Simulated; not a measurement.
# GaAs: a test of stability by relaxation, part 2 of 2

Aim: for GaAs, break the symmetry and see whether a relaxation comes back.

DFT PBE, scalar-relativistic, plane waves, PAW. The steps go on from the part before.

### Step 5. Relaxing from there

File input.yaml:

```yaml
crystal:
  lattice:
    - [0.0, -2.8726922755, -2.8726922755]
    - [-2.8726922755, 0.0, -2.8726922755]
    - [2.8726922755, 2.8726922755, -5.7453845509]
  atoms:
    - { symbol: Ga, position: [0.0125850461, 0.009590021, -0.0018031731] }
    - { symbol: Ga, position: [0.4622448616, 0.4712299371, 0.5054095193] }
    - { symbol: As, position: [0.3875850461, 0.384590021, 0.8731968269] }
    - { symbol: As, position: [0.8875850461, 0.884590021, 0.3731968269] }
basis:
  ecutwfc: 420
kpoints:
  mp_grid: { grid: [12, 12, 10] }
hamiltonian:
  xc: pbe
scf:
  occupations: { method: gaussian, width: 0.03 }
output:
  forces: true
  stress: true
  eigenvalues: true
relax:
  adjacent_minimum: "off"
  f_tol: 0.01
  max_steps: 80
  cell: { stress_tol: 0.1 }
```

Launch:

```
> dft run input.yaml --threads 1 --pin off --max-ram 2560MiB --backend cpu --events-out ev --progress --plain --runs-dir out
```

Log:

```text
Warning: RAYON_NUM_THREADS=1 ignored (pool sized by the plan → 1); use --threads N
Engine: dft, x86_64-unknown-linux-gnu
Pseudopotentials: kind: paw
Pseudopotential: Ga, paw, valence charge 13, recommended cutoff 420 eV (normal), Ga.paw
Pseudopotential: As, paw, valence charge 15, recommended cutoff 420 eV (normal), As.paw
Functional definition: PBE
  parameter kappa = 0.804
  parameter beta = 0.06672455060314922
  exchange = pbe_x(kappa = kappa, mu = beta*pi^2/3)
  correlation = pbe_c(beta = beta)
Crystal: 4 atoms, lattice volume = 94.826 Å³
Basis set: ecut = 420 eV, 1853 PW (Γ), exchange–correlation on 60×60×96 points (8 copies of the dense FFT grid, shifted against one another)
Bands: 34, of which v1, the nominal top of the filled ones, is band 28 counted from 1 (27 counted from 0)
Symmetry: 1 space group operations
Space group: P1 (ITA 1), of the structure as read, at distance tolerance 4.6e-5 Å
k-points: 724 of 1440 (time reversal used)
Non-local potential: Ga, projectors of the file, l = 0: 2, l = 1: 2, l = 2: 3, l = 3: 1
Non-local potential: As, projectors of the file, l = 0: 2, l = 1: 2, l = 2: 3, l = 3: 1
PAW form: soft (Blöchl's): semilocal exchange-correlation on the pseudo side does not see the compensation charge
PAW one-centre angular grid: Ga, 590 points (default); XC on 64 Gauss nodes
PAW one-centre angular grid: As, 590 points (default); XC on 64 Gauss nodes
Initial density: superposition of atomic densities (neutral atoms: chi_scale 0, normalization atom), corrected by the library's trained network
Initial wavefunctions: pseudopotential atomic-orbital guess
Functional: x = pbe(κ = 0.804, μ = 0.2195149727645171), c = pbe(β = 0.06672455060314922)
SCF iter   1: F=—  HF=-17279.447377 eV  |F-HF|=—  |Δ(HF+E_count)|=         —  Δρ=1.82e-3  dr2=5.29e-3  ethr=1.77e-3  ⟨swp⟩=6.1  Hψ=93474  notcnv=0
preconditioner: auto → Resta (q_TF=auto, 2.499 Å⁻¹)  ε∞=3.5  [insulator: Δε(μ)=0.067 eV  Ē_g=14.489 eV  σ=0.030 eV  W_gap=0.88  n_scr=28 (ndim 8)  ℏωp=22.9 eV  f_vac=0.097  D(μ)=0.02/eV (n_scr^D=0)  ε∞_Penn≈3.5]
SCF iter   2: F=—  HF=-17279.445014 eV  |F-HF|=—  |Δ(HF+E_count)|=   2.36e-3  Δρ=1.04e-3  dr2=1.38e-3  ethr=9.45e-6  ⟨swp⟩=2.0  Hψ=43358  notcnv=0  defer=440
SCF iter   3: F=—  HF=-17279.444823 eV  |F-HF|=—  |Δ(HF+E_count)|=   1.91e-4  Δρ=4.60e-4  dr2=3.06e-4  ethr=2.47e-6  ⟨swp⟩=2.0  Hψ=36461  notcnv=0  defer=440
SCF iter   4: F=—  HF=-17279.444808 eV  |F-HF|=—  |Δ(HF+E_count)|=   1.48e-5  Δρ=1.98e-4  dr2=4.78e-5  ethr=5.46e-7  ⟨swp⟩=2.0  Hψ=36509  notcnv=0  defer=440
SCF iter   5: F=—  HF=-17279.444843 eV  |F-HF|=—  |Δ(HF+E_count)|=   3.46e-5  Δρ=5.69e-5  dr2=3.79e-6  ethr=8.54e-8  ⟨swp⟩=2.0  Hψ=40130  notcnv=0  defer=440
SCF iter   6: F=—  HF=-17279.444846 eV  |F-HF|=—  |Δ(HF+E_count)|=   3.59e-6  Δρ=2.17e-5  dr2=4.98e-7  ethr=6.76e-9  ⟨swp⟩=2.0  Hψ=40130  notcnv=0  defer=440
SCF iter   7: F=-17279.444847 eV  HF=-17279.444846 eV  |F-HF|=1.08e-7  |Δ(HF+E_count)|=   4.31e-8  Δρ=8.98e-6  dr2=6.03e-8  ethr=1.79e-10  ⟨swp⟩=8.5  Hψ=120372  notcnv=0
SCF 1 converged in 7 iterations: F = -17279.444847 eV  dr2 = 6.03e-8
relax step   1: F+E_penalty+E_count = -17279.44484657 eV  Δ(F+E_penalty+E_count) = +0.000e0 eV  max|allowed force component| = 1.365e0 eV/Å  Δτ_max = 0.0000 Å  P = +0.881 GPa  Ω = 94.826 Å³  (7 SCF iters, dr2 threshold 1.00e-7 eV, accepted)
Crystal: 4 atoms, lattice volume = 93.464 Å³
Basis set: ecut = 420 eV, 1827 PW (Γ), exchange–correlation on 60×60×96 points (8 copies of the dense FFT grid, shifted against one another)
Initial density: handed on by an earlier stage of this run
Initial wavefunctions: those handed on with the density
iter 1 solved again at ethr=1.24e-4 eV; its pass at ethr=3.10e-3 eV (dr2=6.92e-2 eV) is discarded
SCF iter   1: F=—  HF=-17279.715814 eV  |F-HF|=—  |Δ(HF+E_count)|=         —  Δρ=1.34e-2  dr2=6.90e-2  ethr=1.24e-4  ⟨swp⟩=1.4  Hψ=119797  notcnv=0
preconditioner: auto → Resta (q_TF=auto, 2.505 Å⁻¹)  ε∞=3.5  [insulator: Δε(μ)=0.221 eV  Ē_g=14.604 eV  σ=0.030 eV  W_gap=1.00  n_scr=28 (ndim 8)  ℏωp=23.0 eV  f_vac=0.085  D(μ)=0.00/eV (n_scr^D=0)  ε∞_Penn≈3.5]
SCF iter   2: F=—  HF=-17279.702760 eV  |F-HF|=—  |Δ(HF+E_count)|=   1.31e-2  Δρ=6.49e-3  dr2=1.70e-2  ethr=1.23e-4  ⟨swp⟩=2.5  Hψ=42573  notcnv=0  defer=2
SCF iter   3: F=—  HF=-17279.702221 eV  |F-HF|=—  |Δ(HF+E_count)|=   5.39e-4  Δρ=1.14e-3  dr2=1.21e-3  ethr=3.03e-5  ⟨swp⟩=2.6  Hψ=42512  notcnv=0  defer=3
SCF iter   4: F=—  HF=-17279.701906 eV  |F-HF|=—  |Δ(HF+E_count)|=   3.15e-4  Δρ=5.78e-4  dr2=3.16e-4  ethr=2.16e-6  ⟨swp⟩=2.0  Hψ=48030  notcnv=0  defer=8
SCF iter   5: F=—  HF=-17279.701917 eV  |F-HF|=—  |Δ(HF+E_count)|=   1.12e-5  Δρ=1.66e-4  dr2=3.89e-5  ethr=5.65e-7  ⟨swp⟩=2.0  Hψ=37244  notcnv=0  defer=8
SCF iter   6: F=—  HF=-17279.701931 eV  |F-HF|=—  |Δ(HF+E_count)|=   1.33e-5  Δρ=5.00e-5  dr2=3.27e-6  ethr=6.95e-8  ⟨swp⟩=2.0  Hψ=44870  notcnv=0  defer=8
SCF iter   7: F=—  HF=-17279.701933 eV  |F-HF|=—  |Δ(HF+E_count)|=   2.54e-6  Δρ=2.10e-5  dr2=5.14e-7  ethr=5.85e-9  ⟨swp⟩=2.0  Hψ=44870  notcnv=0  defer=8
SCF iter   8: F=-17279.701934 eV  HF=-17279.701934 eV  |F-HF|=4.87e-8  |Δ(HF+E_count)|=   4.74e-7  Δρ=5.81e-6  dr2=3.42e-8  ethr=7.14e-10  ⟨swp⟩=5.3  Hψ=105615  notcnv=0
SCF 2 converged in 8 iterations: F = -17279.701934 eV  dr2 = 3.42e-8
relax step   2: F+E_penalty+E_count = -17279.70193361 eV  Δ(F+E_penalty+E_count) = -2.571e-1 eV  max|allowed force component| = 2.281e-1 eV/Å  Δτ_max = 0.1860 Å  P = +0.901 GPa  Ω = 93.464 Å³  energy of the carried Pulay correction = +2.802e-4 eV  (8 SCF iters, dr2 threshold 4.00e-7 eV, accepted)
Crystal: 4 atoms, lattice volume = 95.831 Å³
Basis set: ecut = 420 eV, 1879 PW (Γ), exchange–correlation on 60×60×96 points (8 copies of the dense FFT grid, shifted against one another)
iter 1 solved again at ethr=2.84e-5 eV; its pass at ethr=3.10e-3 eV (dr2=1.59e-2 eV) is discarded
SCF iter   1: F=—  HF=-17279.716964 eV  |F-HF|=—  |Δ(HF+E_count)|=         —  Δρ=5.12e-3  dr2=1.61e-2  ethr=2.84e-5  ⟨swp⟩=1.2  Hψ=123591  notcnv=0
preconditioner: auto → Resta (q_TF=auto, 2.495 Å⁻¹)  ε∞=3.5  [insulator: Δε(μ)=0.062 eV  Ē_g=14.437 eV  σ=0.030 eV  W_gap=0.86  n_scr=28 (ndim 8)  ℏωp=22.8 eV  f_vac=0.102  D(μ)=0.02/eV (n_scr^D=0)  ε∞_Penn≈3.5]
SCF iter   2: F=—  HF=-17279.714128 eV  |F-HF|=—  |Δ(HF+E_count)|=   2.84e-3  Δρ=2.67e-3  dr2=4.29e-3  ethr=2.84e-5  ⟨swp⟩=2.3  Hψ=30737  notcnv=0
SCF iter   3: F=—  HF=-17279.713584 eV  |F-HF|=—  |Δ(HF+E_count)|=   5.45e-4  Δρ=4.43e-4  dr2=2.30e-4  ethr=7.66e-6  ⟨swp⟩=3.2  Hψ=43819  notcnv=0  defer=6
SCF iter   4: F=—  HF=-17279.713574 eV  |F-HF|=—  |Δ(HF+E_count)|=   1.00e-5  Δρ=2.31e-4  dr2=5.07e-5  ethr=4.11e-7  ⟨swp⟩=2.0  Hψ=44907  notcnv=0  defer=6
SCF iter   5: F=—  HF=-17279.713551 eV  |F-HF|=—  |Δ(HF+E_count)|=   2.24e-5  Δρ=7.34e-5  dr2=6.74e-6  ethr=9.05e-8  ⟨swp⟩=2.0  Hψ=37629  notcnv=0  defer=6
SCF iter   6: F=—  HF=-17279.713558 eV  |F-HF|=—  |Δ(HF+E_count)|=   6.39e-6  Δρ=2.37e-5  dr2=8.58e-7  ethr=1.20e-8  ⟨swp⟩=2.0  Hψ=44876  notcnv=0  defer=6
SCF iter   7: F=-17279.713559 eV  HF=-17279.713559 eV  |F-HF|=7.38e-8  |Δ(HF+E_count)|=   6.99e-7  Δρ=9.27e-6  dr2=1.14e-7  ethr=7.14e-10  ⟨swp⟩=5.2  Hψ=105097  notcnv=0
SCF 3 converged in 7 iterations: F = -17279.713559 eV  dr2 = 1.14e-7
relax step   3: F+E_penalty+E_count = -17279.71355859 eV  Δ(F+E_penalty+E_count) = -1.162e-2 eV  max|allowed force component| = 1.865e-1 eV/Å  Δτ_max = 0.0573 Å  P = -0.611 GPa  Ω = 95.831 Å³  energy of the carried Pulay correction = -2.043e-4 eV  (7 SCF iters, dr2 threshold 4.00e-7 eV, accepted)
Crystal: 4 atoms, lattice volume = 94.866 Å³
iter 1 solved again at ethr=6.54e-6 eV; its pass at ethr=3.10e-3 eV (dr2=3.66e-3 eV) is discarded
SCF iter   1: F=—  HF=-17279.722545 eV  |F-HF|=—  |Δ(HF+E_count)|=         —  Δρ=2.78e-3  dr2=3.70e-3  ethr=6.54e-6  ⟨swp⟩=2.0  Hψ=117143  notcnv=0
preconditioner: auto → Resta (q_TF=auto, 2.499 Å⁻¹)  ε∞=3.5  [insulator: Δε(μ)=0.153 eV  Ē_g=14.484 eV  σ=0.030 eV  W_gap=1.00  n_scr=28 (ndim 8)  ℏωp=22.9 eV  f_vac=0.091  D(μ)=0.00/eV (n_scr^D=0)  ε∞_Penn≈3.5]
SCF iter   2: F=—  HF=-17279.721873 eV  |F-HF|=—  |Δ(HF+E_count)|=   6.72e-4  Δρ=1.40e-3  dr2=9.31e-4  ethr=6.54e-6  ⟨swp⟩=2.1  Hψ=29516  notcnv=0
SCF iter   3: F=—  HF=-17279.721776 eV  |F-HF|=—  |Δ(HF+E_count)|=   9.67e-5  Δρ=2.14e-4  dr2=5.11e-5  ethr=1.66e-6  ⟨swp⟩=2.0  Hψ=38729  notcnv=0
SCF iter   4: F=—  HF=-17279.721776 eV  |F-HF|=—  |Δ(HF+E_count)|=   1.54e-7  Δρ=1.14e-4  dr2=1.13e-5  ethr=9.12e-8  ⟨swp⟩=2.0  Hψ=42716  notcnv=0
SCF iter   5: F=—  HF=-17279.721770 eV  |F-HF|=—  |Δ(HF+E_count)|=   5.98e-6  Δρ=3.40e-5  dr2=1.30e-6  ethr=2.03e-8  ⟨swp⟩=2.0  Hψ=37639  notcnv=0
SCF iter   6: F=-17279.721771 eV  HF=-17279.721771 eV  |F-HF|=8.14e-8  |Δ(HF+E_count)|=   1.05e-6  Δρ=1.15e-5  dr2=2.03e-7  ethr=7.14e-10  ⟨swp⟩=5.4  Hψ=105124  notcnv=0
SCF 4 converged in 6 iterations: F = -17279.721771 eV  dr2 = 2.03e-7
relax step   4: F+E_penalty+E_count = -17279.72177126 eV  Δ(F+E_penalty+E_count) = -8.213e-3 eV  max|allowed force component| = 2.419e-3 eV/Å  Δτ_max = 0.0306 Å  P = -0.017 GPa  Ω = 94.866 Å³  energy of the carried Pulay correction = -8.107e-6 eV  (6 SCF iters, dr2 threshold 4.00e-7 eV, accepted)
Initial wavefunctions: pseudopotential atomic-orbital guess (no wavefunctions were taken with the density)
iter 1 solved again at ethr=2.92e-7 eV; its pass at ethr=3.10e-3 eV (dr2=1.64e-4 eV) is discarded
SCF iter   1: F=—  HF=-17279.721779 eV  |F-HF|=—  |Δ(HF+E_count)|=         —  Δρ=1.28e-5  dr2=2.04e-7  ethr=2.92e-7  ⟨swp⟩=3.0  Hψ=145148  notcnv=0
preconditioner: auto → Resta (q_TF=auto, 2.499 Å⁻¹)  ε∞=3.5  [insulator: Δε(μ)=0.156 eV  Ē_g=14.480 eV  σ=0.030 eV  W_gap=1.00  n_scr=28 (ndim 8)  ℏωp=22.9 eV  f_vac=0.093  D(μ)=0.00/eV (n_scr^D=0)  ε∞_Penn≈3.5]
SCF iter   2: F=—  HF=-17279.721780 eV  |F-HF|=—  |Δ(HF+E_count)|=   1.16e-6  Δρ=8.22e-6  dr2=9.06e-8  ethr=3.64e-10  ⟨swp⟩=2.0  Hψ=44886  notcnv=0
SCF iter   3: F=—  HF=-17279.721780 eV  |F-HF|=—  |Δ(HF+E_count)|=   2.32e-7  Δρ=4.82e-6  dr2=3.63e-8  ethr=1.62e-10  ⟨swp⟩=2.8  Hψ=38654  notcnv=0
SCF iter   4: F=—  HF=-17279.721780 eV  |F-HF|=—  |Δ(HF+E_count)|=   8.07e-8  Δρ=1.60e-6  dr2=2.30e-9  ethr=6.49e-11  ⟨swp⟩=2.0  Hψ=37649  notcnv=0
SCF iter   5: F=—  HF=-17279.721780 eV  |F-HF|=—  |Δ(HF+E_count)|=   2.00e-9  Δρ=6.29e-7  dr2=2.34e-10  ethr=4.11e-12  ⟨swp⟩=2.0  Hψ=44888  notcnv=0
SCF iter   6: F=-17279.721780 eV  HF=-17279.721780 eV  |F-HF|=7.28e-12  |Δ(HF+E_count)|=   3.90e-9  Δρ=1.16e-7  dr2=1.70e-11  ethr=1.00e-12  ⟨swp⟩=4.0  Hψ=82058  notcnv=0
SCF 5 converged in 6 iterations: F = -17279.721780 eV  dr2 = 1.70e-11
relax step   5: F+E_penalty+E_count = -17279.72178031 eV  Δ(F+E_penalty+E_count) = -9.049e-6 eV  max|allowed force component| = 2.376e-3 eV/Å  Δτ_max = 0.0000 Å  P = -0.018 GPa  Ω = 94.866 Å³  stress off target by 3.46e-2 GPa  SCF on the basis re-selected at this cell (its energy is not comparable with the rows above)  (6 SCF iters)
basis re-selected at this cell: Δ(F+E_penalty+E_count) = -9.049e-6 eV, ΔP = -0.001 GPa vs the last step (what re-selecting the basis moved, of the pressure what is left beyond the Pulay correction that the steps carried, after the strain that the cell walked since its last selection, with what the two solves' SCF thresholds leave and, on support functions, any second-order correction that the steps lacked; it is no measure of the basis error at this ecutwfc). This SCF's stress stands 3.46e-2 GPa from its target on what of the cell is left free (relax.cell.stress_tol is 1.00e-1 GPa) and its largest allowed force component is 2.38e-3 eV/Å (relax.f_tol is 1.00e-2 eV/Å): within both
SCF converged after 6 iterations
Free energy (F): -17279.721780 eV
Harris-Foulkes:  -17279.721780 eV  (|F-HF|=7.28e-12)
Internal energy: -17279.721780 eV  (E = F + TS)
E sigma→0 (E₀):  -17279.721780 eV
Entropy (-TS):   -0.000000 eV (-0.000 meV/atom)
Fermi energy:    7.617967 eV
--- Per-component energies (eV) ---
  E_band       = -655.144025
  E_kinetic    = 436.341026
  E_local      = -7971.900930  (includes V_loc(G=0)·N_el)
  E_nonlocal   = -491.561238
  E_hartree    = 4002.448464
  E_xc         = -295.662351
  E_vxc        = -273.249419  (∫ρ·V_xc dr)
  E_paw        = -7648.803363  (= ΣΔE_a)
  E_vpaw       = -359.670042  (= ΣTr[D̂ρ^β])
  E_aug_tail   = -0.000215  (compensation charges beyond the density's cutoff)
  E_ewald      = -5310.583172
  E_smearing   = -0.000000  (= −TS)
  E_closure    = -0.000000  (closes the sum)
  Σ components = -17279.721780   (vs F -17279.721780, Δ=0.00e0)
--- Forces (eV/Å), atoms counted from 1 ---
  atom   1  Ga     0.00083531     0.00092239     0.00127423
  atom   2  Ga    -0.00237599    -0.00223422    -0.00160772
  atom   3  As     0.00018696     0.00083113     0.00176588
  atom   4  As     0.00135374     0.00048070    -0.00143242
  max |Σ_I F_I| component: 2.94e-8 eV/Å
--- Stress (GPa, compression-positive) ---
       -0.018787       0.015657      -0.000398
        0.015657      -0.017940      -0.004812
       -0.000398      -0.004812      -0.016532
  P = ⅓ Tr σ = -0.0178 GPa (-0.178 kbar)
--- Band table (eV; the first three rows and the last of 724) ---
  k-point 0: bands = ["-27.5514", "-27.5512", "-27.5512", "-27.5507", "-27.5502", "-27.5501", "-27.5433", "-27.5432", "-27.5426", "-27.5425", "-7.2309", "-7.1648", "-7.1647", "-7.1647", "-7.1481", "-7.1481", "-7.0971", "-7.0971", "-7.0938", "-7.0938", "-4.8527", "-3.2353", "1.1608", "6.4659", "6.4674", "7.5347", "7.5362", "7.5374", "7.6938", "8.4060", "11.2604", "11.2620", "11.2639", "12.1618"]
  k-point 1: bands = ["-27.5514", "-27.5512", "-27.5512", "-27.5507", "-27.5502", "-27.5501", "-27.5433", "-27.5432", "-27.5426", "-27.5425", "-7.2295", "-7.1666", "-7.1642", "-7.1642", "-7.1484", "-7.1483", "-7.0971", "-7.0971", "-7.0940", "-7.0940", "-4.8252", "-3.2996", "1.2806", "6.4847", "6.4862", "6.8146", "7.4955", "7.4973", "8.3024", "8.4256", "11.2970", "11.3199", "11.3217", "12.1705"]
  k-point 2: bands = ["-27.5514", "-27.5511", "-27.5511", "-27.5507", "-27.5502", "-27.5502", "-27.5433", "-27.5432", "-27.5426", "-27.5425", "-7.2253", "-7.1719", "-7.1627", "-7.1627", "-7.1492", "-7.1492", "-7.0972", "-7.0972", "-7.0946", "-7.0946", "-4.7434", "-3.4715", "1.6187", "5.9714", "6.5406", "6.5421", "7.3883", "7.3901", "8.4834", "8.7700", "11.4699", "11.4811", "11.4829", "12.1905"]
  k-point 723: bands = ["-27.5514", "-27.5509", "-27.5505", "-27.5503", "-27.5497", "-27.5496", "-27.5435", "-27.5428", "-27.5427", "-27.5422", "-7.2422", "-7.2416", "-7.1391", "-7.1388", "-7.1350", "-7.1342", "-7.1062", "-7.1056", "-7.0915", "-7.0909", "-2.9670", "-2.9641", "1.4565", "1.4620", "4.4962", "4.5010", "5.6276", "5.6285", "9.7313", "9.7346", "12.0862", "12.0993", "13.6597", "13.6694"]
--- Relaxed structure (4 steps of the walk, 4 accepted, 1 SCFs on fresh bases) ---
  F+E_penalty+E_count = -17279.72178031 eV   max|allowed force component| = 2.376e-3 eV/Å   (the final SCF, on the basis selected at the relaxed cell)
  cell:  # Å, volume = 94.8657 Å³
    - [0.00048636770327338145, -2.873231668690808, -2.873162554834216]
    - [-2.87315843681844, 0.00037050722701615436, -2.8730466943579587]
    - [2.872616969818356, 2.8723426202619566, -5.745922428842838]
  atoms:
    - { symbol: Ga, position: [0.0003402043642689158, 0.0002227744755440311, -2.9463977387012875e-5] }
    - { symbol: Ga, position: [0.4996239391950222, 0.49975710754463654, 0.5000010465104138] }
    - { symbol: As, position: [0.3753392276939198, 0.3751974243246774, 0.8750304432244265] }
    - { symbol: As, position: [0.874696628646789, 0.874822693755142, 0.3749979742425467] }
```

Wall time 8.2 min (1 thread of Intel Xeon 6975P-C (Granite Rapids), shared host); peak memory 1.8 GiB.

Relaxation path:

```
step  E - E(step 1) (eV/cell)  largest force component (eV/Å)  pressure (GPa)  volume (Å³)
   1                   0.0000                          1.3655            0.88        94.83
   2                  -0.2571                          0.2281            0.90        93.46
   3                  -0.2687                          0.1865           -0.61        95.83
   4                  -0.2769                          0.0024           -0.02        94.87
   5                  -0.2769                          0.0024           -0.02        94.87
```

Step 1 is the start. Step 5 repeats the geometry before it on a plane-wave basis chosen anew for that cell, so its energy need not be comparable with the rows above.

|  | before | after | change |
| --- | --- | --- | --- |
| a (Å) | 4.063 | 4.063 | 0.0 % |
| b (Å) | 4.063 | 4.063 | 0.0 % |
| c (Å) | 7.037 | 7.037 | 0.0 % |
| γ (°) | 60.00 | 60.01 | 0.0 % |
| volume (Å³/atom) | 23.71 | 23.72 | 0.0 % |
| shortest distance (Å) | 2.360 | 2.488 | +5.4 % |
| space group (0.01 Å) | P1 | F-43m | changed |

### Step 6. What came out

The summary covers parts 1 to 2. Changes of volume or cell count from the first structure of part 1.

| quantity | value |
| --- | --- |
| cost of the disturbance | 69.2 meV/atom |
| end of the relaxation, from the reference | +0.0 meV/atom |
| final space group | F-43m (tolerance 0.05 Å; reference F-43m) |
| volume change | +0.04 % |

In words: The relaxation returns to the undisturbed structure, within 1.5 meV/atom: a sign of a true local minimum against this disturbance.
